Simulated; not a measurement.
**Er5C: what a guessed cell relaxes into**

The task: take a trial cell of Er5C to zero force and stress.

Method: DFT PBE, scalar-relativistic, plane waves, PAW; 4f electrons in the core of a trivalent norm-conserving potential.

## Step 1: Starting point

Symmetry: P6/mmm, No. 191, hexagonal system. Conventional cell: a = 4.922 Å, b = 4.922 Å, c = 6.682 Å, α = 90.00°, β = 90.00°, γ = 120.00°. Er (site symmetry 3m) has 7 Er at 2.73 to 3.15 Å and 3 C at 3.46 Å in its first shell of neighbours. Around Er (site symmetry 6/mmm) lie 12 Er at 3.15 Å and 2 C at 3.34 Å. C (site symmetry 6/mmm) has 14 Er at 3.34 to 3.46 Å in its first shell of neighbours.

As a file:

```
Er C
1.0
     4.92243    0.00000    0.00000
    -2.46122    4.26295    0.00000
     0.00000    0.00000    6.68196
Er C
5 1
Direct
  0.66667 0.33333 0.79599
  0.00000 0.00000 0.00000
  0.66667 0.33333 0.20401
  0.33333 0.66667 0.20401
  0.33333 0.66667 0.79599
  0.00000 0.00000 0.50000
```

The cell is invented: species swapped into a database cell of BaSn5 (P6/mmm, No. 191), with C on the Ba sites and Er on the Sn sites. The dimensions are guesses.

## Step 2: The guess as it stands, on a coarse mesh

input.yaml

```yaml
crystal:
  lattice:
    - [4.92243186, 0.0, 0.0]
    - [-2.46121593, 4.26295104, 0.0]
    - [0.0, 0.0, 6.68195893]
  atoms:
    - { symbol: Er, position: [0.66666667, 0.33333333, 0.79599494] }
    - { symbol: Er, position: [0.0, 0.0, 0.0] }
    - { symbol: Er, position: [0.66666667, 0.33333333, 0.20400506] }
    - { symbol: Er, position: [0.33333333, 0.66666667, 0.20400506] }
    - { symbol: Er, position: [0.33333333, 0.66666667, 0.79599494] }
    - { symbol: C, position: [0.0, 0.0, 0.5] }
basis:
  ecutwfc: 770
kpoints:
  mp_grid: { grid: [6, 6, 4] }
hamiltonian:
  xc: pbe
  pseudopotentials:
    kind: paw
    paw: { Er: "pseudopotentials/pbe/nc/lanthanide_3plus/Er.nc.paw" }
scf:
  occupations: { method: gaussian, width: 0.1 }
  lower_state_search: "off"
output:
  forces: true
  stress: true
  eigenvalues: true
```

Command:

```sh
dft run input.yaml --threads 1 --pin off --max-ram 2560MiB --backend cpu --events-out ev --progress --plain --runs-dir out
```

What it wrote (excerpt; [...] marks lines left out):

```text
Warning: RAYON_NUM_THREADS=1 ignored (pool sized by the plan → 1); use --threads N
Er: read from a norm-conserving record beside PAW files; such a site has no one-centre terms, and under a hybrid no exact exchange with its core (scaled_semilocal), whatever hamiltonian.pseudopotentials.frozen_core_exchange says
[...]
Pseudopotentials: kind: paw
Pseudopotential: Er, nc, valence charge 11, recommended cutoff 761.918815 eV (normal), <dir>
Pseudopotential: C, paw, valence charge 4, recommended cutoff 420 eV (normal), C.paw
Functional definition: PBE
[...]
Crystal: 6 atoms, lattice volume = 140.215 Å³
Basis set: ecut = 770 eV, 6811 PW (Γ), exchange–correlation on 90×90×128 points (8 copies of the dense FFT grid, shifted against one another)
[...]
SCF converged after 9 iterations
Free energy (F): -6383.561267 eV
[...]
E sigma→0 (E₀):  -6383.542106 eV
Entropy (-TS):   -0.038323 eV (-6.387 meV/atom)
Fermi energy:    11.586763 eV
[...]
--- Forces (eV/Å), atoms counted from 1 ---
  atom   1  Er     0.00000000     0.00000000    -3.43270733
  atom   2  Er     0.00000000     0.00000000     0.00000000
  atom   3  Er     0.00000000     0.00000000     3.43270733
  atom   4  Er     0.00000000    -0.00000000     3.43270733
  atom   5  Er    -0.00000000    -0.00000000    -3.43270733
  atom   6  C      0.00000000    -0.00000000     0.00000000
[...]
--- Stress (GPa, compression-positive) ---
       15.720726      -0.000000       0.000000
       -0.000000      15.720726       0.000000
        0.000000       0.000000       2.930408
  P = ⅓ Tr σ = 11.4573 GPa (114.573 kbar)
--- Band table (eV; the first three rows and the last of 21) ---
[...]
```

It took 20 s on 1 thread of Arm Neoverse V1, shared host; peak memory 0.53 GiB.

The probe gives pressure 11.5 GPa, largest force 3.43 eV/Å, gap on this mesh none (metal). A guess like this is first relaxed loosely on the coarse mesh.

[end of part 1 of 3]
